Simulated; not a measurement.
# I2 on HfN (111), part 4 of 4

Aim: for HfN, adsorb I2 from several starts and take the binding apart.

DFT PBE+D3(BJ), scalar-relativistic, plane waves, PAW.

**5. The slab alone, frozen as in the lowest end**

input.yaml

```yaml
crystal:
  lattice:
    - [6.3878118675, 0.0, 0.0]
    - [-3.1939059338, 5.5320073519, 0.0]
    - [0.0, 0.0, 24.5195331868]
  atoms:
    - { symbol: "N", position: [0.1666666667, 0.3333333333, 0.3262704856] }
    - { symbol: "N", position: [0.1666666667, 0.8333333333, 0.3262704856] }
    - { symbol: "N", position: [0.6666666667, 0.3333333333, 0.3262704856] }
    - { symbol: "N", position: [0.6666666667, 0.8333333333, 0.3262704856] }
    - { symbol: Hf, position: [0.3333333333, 0.1666666667, 0.3794487671] }
    - { symbol: Hf, position: [0.3333333333, 0.6666666667, 0.3794487671] }
    - { symbol: Hf, position: [0.8333333333, 0.1666666667, 0.3794487671] }
    - { symbol: Hf, position: [0.8333333333, 0.6666666667, 0.3794487671] }
    - { symbol: "N", position: [0.5, 0.5, 0.4326270485] }
    - { symbol: "N", position: [0.5, 0.0, 0.4326270485] }
    - { symbol: "N", position: [0.0, 0.5, 0.4326270485] }
    - { symbol: "N", position: [0.0, 0.0, 0.4326270485] }
    - { symbol: Hf, position: [0.6676955678, 0.3337313818, 0.4878072475] }
    - { symbol: Hf, position: [0.6666600212, 0.8332742896, 0.4880416489] }
    - { symbol: Hf, position: [0.166087876, 0.3337680207, 0.4878056778] }
    - { symbol: Hf, position: [0.1661587345, 0.8322305059, 0.4878065998] }
    - { symbol: "N", position: [0.8335318832, 0.6664422025, 0.5394736422] }
    - { symbol: "N", position: [0.833497485, 0.1669115656, 0.5394903013] }
    - { symbol: "N", position: [0.3329255194, 0.666420101, 0.539491774] }
    - { symbol: "N", position: [0.333271295, 0.1664876682, 0.5374088664] }
    - { symbol: Hf, position: [-0.0001210475, 0.4998404611, 0.5970145659] }
    - { symbol: Hf, position: [0.0055133943, 0.0026276515, 0.5910006636] }
    - { symbol: Hf, position: [0.4971205852, 0.4941540816, 0.5909405663] }
    - { symbol: Hf, position: [0.4971990134, 0.0026619404, 0.5910031163] }
basis:
  ecutwfc: 420
kpoints:
  mp_grid: { grid: [4, 4, 1] }
hamiltonian:
  xc: pbe
  dispersion: d3bj
scf:
  occupations: { method: gaussian, width: 0.1 }
output:
  forces: true
  eigenvalues: true
  write_density: true
  volumetric_format: npy
efield:
  axis: 3
  dipole_correction: true
  ramp_width: 0.04
```

Command:

```console
$ dft run input.yaml --threads 4 --pin off --max-ram 10240MiB --backend cpu --events-out ev --progress --plain --runs-dir out
```

What it wrote:

```text
Warning: RAYON_NUM_THREADS=4 ignored (pool sized by the plan → 4); use --threads N
Engine: dft, x86_64-unknown-linux-gnu
Pseudopotentials: kind: paw
Pseudopotential: N, paw, valence charge 5, recommended cutoff 420 eV (normal), N.paw
Pseudopotential: Hf, paw, valence charge 26, recommended cutoff 420 eV (normal), Hf.paw
Functional definition: PBE
  parameter kappa = 0.804
  parameter beta = 0.06672455060314922
  exchange = pbe_x(kappa = kappa, mu = beta*pi^2/3)
  correlation = pbe_c(beta = beta)
Crystal: 24 atoms, lattice volume = 866.457 Å³
Basis set: ecut = 420 eV, 16989 PW (Γ), exchange–correlation on 90×90×360 points (8 copies of the dense FFT grid, shifted against one another)
Bands: 224, of which v1, the nominal top of the filled ones, is band 186 counted from 1 (185 counted from 0)
Symmetry: 1 space group operations
Space group: P1 (ITA 1), of the structure as read, at distance tolerance 9.5e-5 Å
k-points: 10 of 16 (time reversal used)
Non-local potential: N, projectors of the file, l = 0: 2, l = 1: 2, l = 2: 1
Non-local potential: Hf, projectors of the file, l = 0: 3, l = 1: 2, l = 2: 2, l = 3: 3
PAW form: soft (Blöchl's): semilocal exchange-correlation on the pseudo side does not see the compensation charge
PAW one-centre angular grid: N, 110 points (default); XC on 64 Gauss nodes
PAW one-centre angular grid: Hf, 590 points (default); XC on 64 Gauss nodes
Initial density: superposition of atomic densities (neutral atoms: chi_scale 0, normalization atom), corrected by the library's trained network
Initial wavefunctions: pseudopotential atomic-orbital guess
Functional: x = pbe(κ = 0.804, μ = 0.2195149727645171), c = pbe(β = 0.06672455060314922)
SCF iter   1: F=—  HF=-193292.915683 eV  |F-HF|=—  |Δ(HF+E_count)|=         —  Δρ=1.57e-2  dr2=2.66e1  ethr=1.77e-3  p=0.534 e·Å  D=1.11e-1 V/Å  ΔV_dip=-2.73 eV  dr2_dipole=1.23e1  V_vac-E_F(+/−)=5.27/8.00 eV  ⟨swp⟩=6.6  Hψ=8684  notcnv=0  defer=110
efield: sawtooth ramp at fractional position 0.9416 (placed from the atoms, in the widest stretch of the axis that holds none; the zero of the levels goes with the place), width 0.0400; the density the first Hamiltonian is built on has a dipole p = 0.534 e·Å; the dipole correction subtracts the counter field D = 1.11e-1 V/Å, which shifts the + side's vacuum level by -2.73 eV against the − side's; the planar-averaged density in the ramp window peaks in size at 1.6e-5 e/Å³
preconditioner: auto → LDOS  [metal: Δε(μ)=0.054 eV  Ē_g=17.210 eV  σ=0.100 eV  W_gap=0.30  n_scr=216 (ndim 8)  ℏωp=23.5 eV  f_vac=0.608  D(μ)=13.09/eV (n_scr^D=66)  β→1.0]
SCF iter   2: F=—  HF=-193294.375523 eV  |F-HF|=—  |Δ(HF+E_count)|=    1.46e0  Δρ=3.99e-2  dr2=1.69e2  ethr=1.77e-3  p=0.888 e·Å  D=1.85e-1 V/Å  ΔV_dip=-4.55 eV  dr2_dipole=7.14e1  V_vac-E_F(+/−)=4.05/8.60 eV  ⟨swp⟩=2.7  Hψ=3041  notcnv=0  defer=306  recentre
SCF iter   3: F=—  HF=-193292.292371 eV  |F-HF|=—  |Δ(HF+E_count)|=    2.08e0  Δρ=9.20e-3  dr2=1.20e1  ethr=1.77e-3  p=0.643 e·Å  D=1.34e-1 V/Å  ΔV_dip=-3.29 eV  dr2_dipole=5.36e0  V_vac-E_F(+/−)=4.92/8.21 eV  ⟨swp⟩=2.0  Hψ=2845  notcnv=0  defer=287
SCF iter   4: F=—  HF=-193292.069196 eV  |F-HF|=—  |Δ(HF+E_count)|=   2.23e-1  Δρ=5.42e-3  dr2=3.54e0  ethr=1.77e-3  p=0.700 e·Å  D=1.46e-1 V/Å  ΔV_dip=-3.59 eV  dr2_dipole=1.60e0  V_vac-E_F(+/−)=4.71/8.29 eV  ⟨swp⟩=1.0  Hψ=2580  notcnv=0  defer=285
SCF iter   5: F=—  HF=-193291.998297 eV  |F-HF|=—  |Δ(HF+E_count)|=   7.09e-2  Δρ=1.43e-3  dr2=2.88e-1  ethr=9.52e-4  p=0.740 e·Å  D=1.55e-1 V/Å  ΔV_dip=-3.79 eV  dr2_dipole=1.39e-1  V_vac-E_F(+/−)=4.55/8.34 eV  ⟨swp⟩=1.0  Hψ=1934  notcnv=0  defer=287
SCF iter   6: F=—  HF=-193292.006021 eV  |F-HF|=—  |Δ(HF+E_count)|=   7.72e-3  Δρ=2.58e-3  dr2=7.47e-1  ethr=7.73e-5  p=0.770 e·Å  D=1.61e-1 V/Å  ΔV_dip=-3.94 eV  dr2_dipole=3.29e-1  V_vac-E_F(+/−)=4.44/8.39 eV  ⟨swp⟩=2.0  Hψ=2114  notcnv=0  defer=287
SCF iter   7: F=—  HF=-193291.998401 eV  |F-HF|=—  |Δ(HF+E_count)|=   7.62e-3  Δρ=3.98e-4  dr2=9.06e-3  ethr=7.73e-5  p=0.758 e·Å  D=1.58e-1 V/Å  ΔV_dip=-3.88 eV  dr2_dipole=1.03e-3  V_vac-E_F(+/−)=4.49/8.37 eV  ⟨swp⟩=1.0  Hψ=1934  notcnv=0  defer=287
SCF iter   8: F=—  HF=-193291.998476 eV  |F-HF|=—  |Δ(HF+E_count)|=   7.50e-5  Δρ=4.03e-4  dr2=7.48e-3  ethr=2.44e-6  p=0.759 e·Å  D=1.58e-1 V/Å  ΔV_dip=-3.89 eV  dr2_dipole=2.53e-3  V_vac-E_F(+/−)=4.48/8.36 eV  ⟨swp⟩=2.4  Hψ=3037  notcnv=0  defer=288
SCF iter   9: F=—  HF=-193291.998429 eV  |F-HF|=—  |Δ(HF+E_count)|=   4.68e-5  Δρ=3.15e-4  dr2=1.22e-2  ethr=2.01e-6  p=0.757 e·Å  D=1.58e-1 V/Å  ΔV_dip=-3.88 eV  dr2_dipole=5.44e-3  V_vac-E_F(+/−)=4.49/8.36 eV  ⟨swp⟩=2.0  Hψ=2096  notcnv=0  defer=288
SCF iter  10: F=—  HF=-193291.998351 eV  |F-HF|=—  |Δ(HF+E_count)|=   7.88e-5  Δρ=1.79e-4  dr2=3.88e-3  ethr=2.01e-6  p=0.761 e·Å  D=1.59e-1 V/Å  ΔV_dip=-3.90 eV  dr2_dipole=1.72e-3  V_vac-E_F(+/−)=4.47/8.37 eV  ⟨swp⟩=2.0  Hψ=1970  notcnv=0  defer=288
SCF iter  11: F=—  HF=-193291.998338 eV  |F-HF|=—  |Δ(HF+E_count)|=   1.29e-5  Δρ=8.21e-5  dr2=6.22e-4  ethr=1.04e-6  p=0.760 e·Å  D=1.59e-1 V/Å  ΔV_dip=-3.89 eV  dr2_dipole=2.75e-4  V_vac-E_F(+/−)=4.48/8.37 eV  ⟨swp⟩=1.0  Hψ=1934  notcnv=0  defer=288
SCF iter  12: F=—  HF=-193291.998329 eV  |F-HF|=—  |Δ(HF+E_count)|=   8.94e-6  Δρ=2.04e-5  dr2=4.59e-5  ethr=1.67e-7  p=0.760 e·Å  D=1.59e-1 V/Å  ΔV_dip=-3.89 eV  dr2_dipole=1.99e-5  V_vac-E_F(+/−)=4.48/8.37 eV  ⟨swp⟩=2.0  Hψ=2585  notcnv=0  defer=288
SCF iter  13: F=—  HF=-193291.997904 eV  |F-HF|=—  |Δ(HF+E_count)|=   4.25e-4  Δρ=7.22e-6  dr2=3.61e-6  ethr=1.23e-8  p=0.760 e·Å  D=1.59e-1 V/Å  ΔV_dip=-3.89 eV  dr2_dipole=9.46e-7  V_vac-E_F(+/−)=4.48/8.37 eV  ⟨swp⟩=2.0  Hψ=2662  notcnv=0  defer=288
SCF iter  14: F=—  HF=-193291.997904 eV  |F-HF|=—  |Δ(HF+E_count)|=   1.27e-7  Δρ=6.25e-6  dr2=1.70e-6  ethr=9.71e-10  p=0.760 e·Å  D=1.59e-1 V/Å  ΔV_dip=-3.89 eV  dr2_dipole=6.56e-7  V_vac-E_F(+/−)=4.48/8.37 eV  ⟨swp⟩=3.0  Hψ=3092  notcnv=0  defer=288
SCF iter  15: F=—  HF=-193291.997904 eV  |F-HF|=—  |Δ(HF+E_count)|=   6.49e-8  Δρ=2.39e-6  dr2=1.09e-7  ethr=4.56e-10  p=0.760 e·Å  D=1.59e-1 V/Å  ΔV_dip=-3.89 eV  dr2_dipole=1.94e-9  V_vac-E_F(+/−)=4.48/8.37 eV  ⟨swp⟩=1.7  Hψ=2248  notcnv=0  defer=288
SCF iter  16: F=-193291.997904 eV  HF=-193291.997904 eV  |F-HF|=7.24e-8  |Δ(HF+E_count)|=   8.16e-8  Δρ=1.89e-6  dr2=9.16e-8  ethr=2.69e-11  p=0.760 e·Å  D=1.59e-1 V/Å  ΔV_dip=-3.89 eV  dr2_dipole=9.30e-11  V_vac-E_F(+/−)=4.48/8.37 eV  ⟨swp⟩=17.8  Hψ=13802  notcnv=0
SCF 1 converged in 16 iterations: F = -193291.997904 eV  dr2 = 9.16e-8
SCF converged after 16 iterations
Free energy (F): -193291.997904 eV
Harris-Foulkes:  -193291.997904 eV  (|F-HF|=7.24e-8)
Internal energy: -193291.886391 eV  (E = F + TS)
E sigma→0 (E₀):  -193291.942148 eV
Entropy (-TS):   -0.111513 eV (-4.646 meV/atom)
Fermi energy:    2.976282 eV
Dipole field:    D = 0.158655 V/Å  (p = 0.759696 e·Å, saw-weighted, corrected)
Work function:   Φ+ = 4.4779 eV   Φ− = 8.3680 eV
Levels:          The Fermi level and band energies are counted from a zero that moves with the ramp; work functions are not
--- Per-component energies (eV) ---
  E_band       = -5212.385690
  E_kinetic    = 6626.674391
  E_local      = -740950.383206  (includes V_loc(G=0)·N_el)
  E_nonlocal   = -14379.210952
  E_hartree    = 365382.007495
  E_xc         = -4318.813280
  E_vxc        = -4108.394368  (∫ρ·V_xc dr)
  E_paw        = -84651.283649  (= ΣΔE_a)
  E_vpaw       = 16858.219505  (= ΣTr[D̂ρ^β])
  E_aug_tail   = 0.001104  (compensation charges beyond the density's cutoff)
  E_efield     = 0.060265  (sawtooth field / dipole correction)
  E_vefield    = -23.398734  (∫n·V_field dr)
  E_ewald      = 279005.393581
  E_disp       = -6.332141  (pairwise vdW)
  E_smearing   = -0.111513  (= −TS)
  E_closure    = 0.000000  (closes the sum)
  Σ components = -193291.997904   (vs F -193291.997904, Δ=0.00e0)
--- Forces (eV/Å), atoms counted from 1 ---
  atom   1  N      0.00628491    -0.00386109     4.70874941
  atom   2  N      0.00002033     0.00699599     4.70857476
  atom   3  N     -0.00623685    -0.00385449     4.70879696
  atom   4  N      0.00000653    -0.00020127     4.70822327
  atom   5  Hf    -0.00026071     0.00079518    -6.43459784
  atom   6  Hf     0.00532079     0.00241045    -6.38599670
  atom   7  Hf     0.00025836    -0.00540024    -6.38662753
  atom   8  Hf    -0.00503948     0.00253131    -6.38546561
  atom   9  N      0.00061740     0.04348072     1.68049377
  atom  10  N      0.04135534    -0.02561539     1.68034834
  atom  11  N      0.00098928    -0.00357234     1.61738981
  atom  12  N     -0.03989039    -0.02540688     1.68083506
  atom  13  Hf     0.11160076     0.07121180     0.03714787
  atom  14  Hf    -0.00046004    -0.00171871    -0.12261422
  atom  15  Hf    -0.11118271     0.06810974     0.03836850
  atom  16  Hf    -0.00248035    -0.13240871     0.03872375
  atom  17  N      0.09576391    -0.05939313    -0.06066566
  atom  18  N     -0.00142812     0.11137868    -0.06183453
  atom  19  N     -0.09430275    -0.05786619    -0.06407728
  atom  20  N     -0.00106271     0.00205715     0.16086562
  atom  21  Hf     0.00345168     0.00074874    -1.13415994
  atom  22  Hf    -0.35227755    -0.20156079     0.41779132
  atom  23  Hf    -0.00190569     0.41519196     0.43219719
  atom  24  Hf     0.35085865    -0.20405210     0.41735983
  max |Σ_I F_I| component: 1.74e-4 eV/Å
--- Band table (eV; the first three rows and the last of 10) ---
  k-point 0: bands = ["-59.5451", "-59.4749", "-59.4281", "-59.4063", "-59.4060", "-59.3323", "-59.3067", "-59.3054", "-58.0892", "-58.0495", "-58.0492", "-58.0492", "-28.7153", "-28.7151", "-28.7072", "-28.6351", "-28.4499", "-28.4488", "-28.4487", "-28.3102", "-28.2023", "-28.2021", "-28.1241", "-28.1126", "-28.1125", "-28.1033", "-28.0636", "-28.0529", "-28.0518", "-27.9382", "-27.9380", "-27.8810", "-27.8808", "-27.8057", "-27.7122", "-27.7120", "-27.2006", "-27.2005", "-27.2004", "-26.9097", "-26.7798", "-26.7795", "-26.7795", "-26.6707", "-26.6707", "-26.6707", "-26.5202", "-26.5202", "-13.5928", "-12.8515", "-12.7364", "-12.7359", "-12.2252", "-11.8482", "-11.8301", "-11.8297", "-9.5446", "-9.5337", "-9.5336", "-9.5002", "-9.5002", "-9.4489", "-9.4478", "-9.3984", "-9.3947", "-9.3932", "-9.3932", "-9.3886", "-9.3886", "-9.3868", "-9.3657", "-9.3552", "-9.3549", "-9.3500", "-9.3498", "-9.3433", "-9.3382", "-9.3377", "-9.3362", "-9.3362", "-9.3248", "-9.3246", "-9.3219", "-9.3219", "-9.3159", "-9.3120", "-9.3117", "-9.3070", "-9.2978", "-9.2973", "-9.2928", "-9.2926", "-9.2908", "-9.2905", "-9.2815", "-9.2811", "-9.2805", "-9.2759", "-9.2755", "-9.2740", "-9.2604", "-9.2595", "-9.2465", "-9.2390", "-9.2327", "-9.2323", "-9.2312", "-9.2304", "-9.2055", "-9.1934", "-9.1926", "-9.1871", "-8.9898", "-8.5437", "-8.5437", "-8.5399", "-8.0219", "-8.0124", "-8.0124", "-8.0123", "-8.0123", "-8.0122", "-8.0038", "-8.0037", "-8.0037", "-7.9860", "-7.9859", "-7.9859", "-7.9829", "-7.9828", "-7.9828", "-7.9733", "-7.9733", "-7.9645", "-7.9644", "-7.9644", "-7.9628", "-7.9627", "-7.9627", "-7.9339", "-7.8595", "-7.7234", "-7.7234", "-7.7220", "-4.7013", "-4.7009", "-4.7001", "-4.5675", "-2.7909", "-2.7779", "-2.7774", "-2.5294", "-2.4969", "-2.4966", "-2.4105", "-2.4090", "-2.3360", "-2.2481", "-2.2473", "-2.0080", "-1.5461", "-1.5373", "-1.5369", "-0.9344", "-0.9312", "-0.9312", "-0.6413", "-0.6411", "0.1392", "0.1397", "0.1718", "1.1392", "1.4934", "1.4974", "1.4975", "2.1713", "2.3834", "2.3871", "2.3871", "2.9182", "2.9184", "2.9299", "2.9333", "2.9333", "3.2361", "3.2364", "3.2437", "3.2939", "3.7573", "3.7585", "3.9186", "3.9200", "3.9477", "4.4839", "5.0935", "5.0949", "5.2283", "5.4763", "5.4766", "6.1109", "6.2368", "6.2384", "6.2655", "6.3852", "6.3853", "6.8387", "6.8960", "6.8966", "6.9319", "7.1131", "7.1139", "7.2181", "7.2185", "7.2467", "7.4045", "7.6406", "7.6409", "7.6997", "8.3129", "8.4423", "8.4749", "8.4756", "8.8625", "8.8628"]
[... 3 lines left out ...]
```

Wall time 2.1 min (4 threads of Intel Xeon at 2.50GHz (Skylake/Cascade Lake), shared host); peak memory 3.9 GiB.

From the log: work function 4.48 eV (top face), 8.37 eV (bottom face); dipole along +c 0.760 e·Å per cell.

Plane-averaged electrostatic potential energy of an electron across the slab, counted from the Fermi level:

(z (Å), V (eV)): (2.18, 8.37), (2.45, 8.37), (3.00, 8.37), (3.27, 8.37), (3.54, 8.37), (4.09, 8.37), (4.36, 8.37), (4.90, 8.37), (5.18, 8.37), (5.45, 8.36), (5.99, 8.35), (6.27, 8.31), (6.54, 8.23), (7.08, 7.41), (7.36, 5.64), (7.90, -3.21), (8.17, -4.99), (8.45, -5.34), (8.99, -11.43), (9.26, -13.03), (9.54, -12.72), (10.08, -7.96), (10.35, -8.38), (10.63, -9.08), (11.17, -7.71), (11.44, -10.83), (11.99, -14.59), (12.26, -13.55), (12.53, -10.77), (13.08, -9.73), (13.35, -9.44), (13.62, -8.24), (14.17, -12.37), (14.44, -13.84), (14.71, -13.47), (15.26, -6.22), (15.53, -1.84), (16.07, 2.40), (16.35, 3.32), (16.62, 3.84), (17.16, 4.30), (17.44, 4.38), (17.71, 4.43), (18.25, 4.46), (18.53, 4.47), (19.07, 4.48), (19.34, 4.48), (19.62, 4.48), (20.16, 4.48), (20.43, 4.48)

Density in a lattice plane of the grid's cell (edges 6.39 and 24.52 Å, at 0.000 of the third edge), which holds N and Hf. It is the smooth density of the valence electrons, not physical close to the nuclei.

Ten even steps from ' ' (0.00 e/Å³) to '@' (28.11 e/Å³):
```
            
            
            
            
            
            
            
@@    @@    
            
            
            
            
            
            
            
            
            
            
            
            
```
Columns run along the first of these edges and rows up along the second, over one cell in 6 and 20 even steps from the bottom left corner. Atoms in the plane (fractional): N at (0.50, 0.43), N at (0.00, 0.43), Hf at (0.01, 0.59), Hf at (0.50, 0.59).

**6. The molecules alone, frozen as adsorbed**

input.yaml

```yaml
crystal:
  lattice:
    - [6.3878118675, 0.0, 0.0]
    - [-3.1939059338, 5.5320073519, 0.0]
    - [0.0, 0.0, 24.5195331868]
  atoms:
    - { symbol: I, position: [0.6662125864, 0.8321560123, 0.6811441764] }
    - { symbol: I, position: [0.9991946551, 1.4976917531, 0.7096845273] }
basis:
  ecutwfc: 420
kpoints:
  mp_grid: { grid: [4, 4, 1] }
hamiltonian:
  xc: pbe
  dispersion: d3bj
scf:
  occupations: { method: gaussian, width: 0.1 }
output:
  forces: true
  eigenvalues: true
  write_density: true
  volumetric_format: npy
efield:
  axis: 3
  dipole_correction: true
  ramp_width: 0.04
```

Command:

```console
$ dft run input.yaml --threads 4 --pin off --max-ram 10240MiB --backend cpu --events-out ev --progress --plain --runs-dir out
```

What it wrote, shortened:

```text
Warning: RAYON_NUM_THREADS=4 ignored (pool sized by the plan → 4); use --threads N
[...]
Pseudopotentials: kind: paw
Pseudopotential: I, paw, valence charge 17, recommended cutoff 420 eV (normal), I.paw
Functional definition: PBE
[...]
Crystal: 2 atoms, lattice volume = 866.457 Å³
Basis set: ecut = 420 eV, 16989 PW (Γ), exchange–correlation on 90×90×360 points (8 copies of the dense FFT grid, shifted against one another)
[...]
Fermi energy:    -5.510270 eV
Dipole field:    D = -0.000003 V/Å  (p = -0.000012 e·Å, saw-weighted, corrected)
Work function:   Φ+ = 6.5939 eV   Φ− = 6.5938 eV
Levels:          The Fermi level and band energies are counted from a zero that moves with the ramp; work functions are not
[...]
--- Forces (eV/Å), atoms counted from 1 ---
  atom   1  I     -0.00486590     0.02226494     0.50792209
  atom   2  I      0.00484021    -0.02228231    -0.50791976
[...]
--- Band table (eV; the first three rows and the last of 10) ---
[... band rows left out ...]
[...]
```

Run time: 9.3 s. Hardware: 4 threads of Intel Xeon at 2.50GHz (Skylake/Cascade Lake), shared host; peak memory 1 GiB.

**7. Adsorption of I2**

E_ads counts per molecule from the clean slab and the free I2 (-15025.484 eV, relaxed alone in a box); negative means bound. The cell holds 1 on 35.3 Å².

| site | start | E_ads (eV) | lowest atom over the slab (Å) | shortest contact (Å) | Δφ, top (eV) | pieces |
| --- | --- | --- | --- | --- | --- | --- |
| hollow Hf-Hf-Hf | upright | -2.84 | 2.25 | I–Hf 2.93 | +2.15 | I2 |
| hollow Hf-Hf-Hf | flat | -5.33 | 2.06 | I–Hf 2.76 | -0.18 | I + I |

Electrons gained per Å of height when slab and molecule meet (whole less frozen parts); the plane midway between them lies at 15.7 Å:

(z (Å), Δn (e/Å)): (0.0, 0.000), (0.7, 0.000), (1.2, 0.000), (1.9, 0.000), (2.5, 0.000), (3.1, 0.000), (3.8, 0.000), (4.4, 0.000), (5.0, 0.000), (5.6, 0.000), (6.3, -0.001), (6.8, -0.004), (7.5, -0.023), (8.2, 0.041), (8.7, -0.006), (9.4, 0.003), (9.9, -0.001), (10.6, 0.006), (11.3, -0.010), (11.9, 0.013), (12.5, -0.021), (13.1, 0.011), (13.8, 0.048), (14.4, 0.048), (15.0, -0.302), (15.7, 0.028), (16.2, 0.243), (16.9, 0.027), (17.6, 0.037), (18.1, -0.054), (18.8, -0.066), (19.3, -0.021), (20.0, -0.004), (20.6, -0.001), (21.3, 0.000), (21.9, 0.000), (22.5, 0.000), (23.2, 0.000), (23.7, 0.000), (24.4, 0.000)

**8. Outcome**

What follows sums up all 4 parts.

| quantity | value |
| --- | --- |
| I2: lowest end | E_ads -5.33 eV, flat start over hollow Hf-Hf-Hf |
| interaction of the frozen parts | -6.35 eV a cell |
| cost of deforming the slab | 0.11 eV |
| cost of deforming and crowding the molecules | 0.91 eV |
| electrons moved above the midplane | +0.165 |

What this shows: I2 binds with 5.33 eV a molecule at best. In the lowest end it has come apart into I + I. In all 1.06 electrons are rearranged, and 0.17 cross the midplane towards the molecule. The runs treat Hf, I without spin-orbit coupling. The final runs have no spin polarisation, so no magnetic state was tried and one may lie lower.
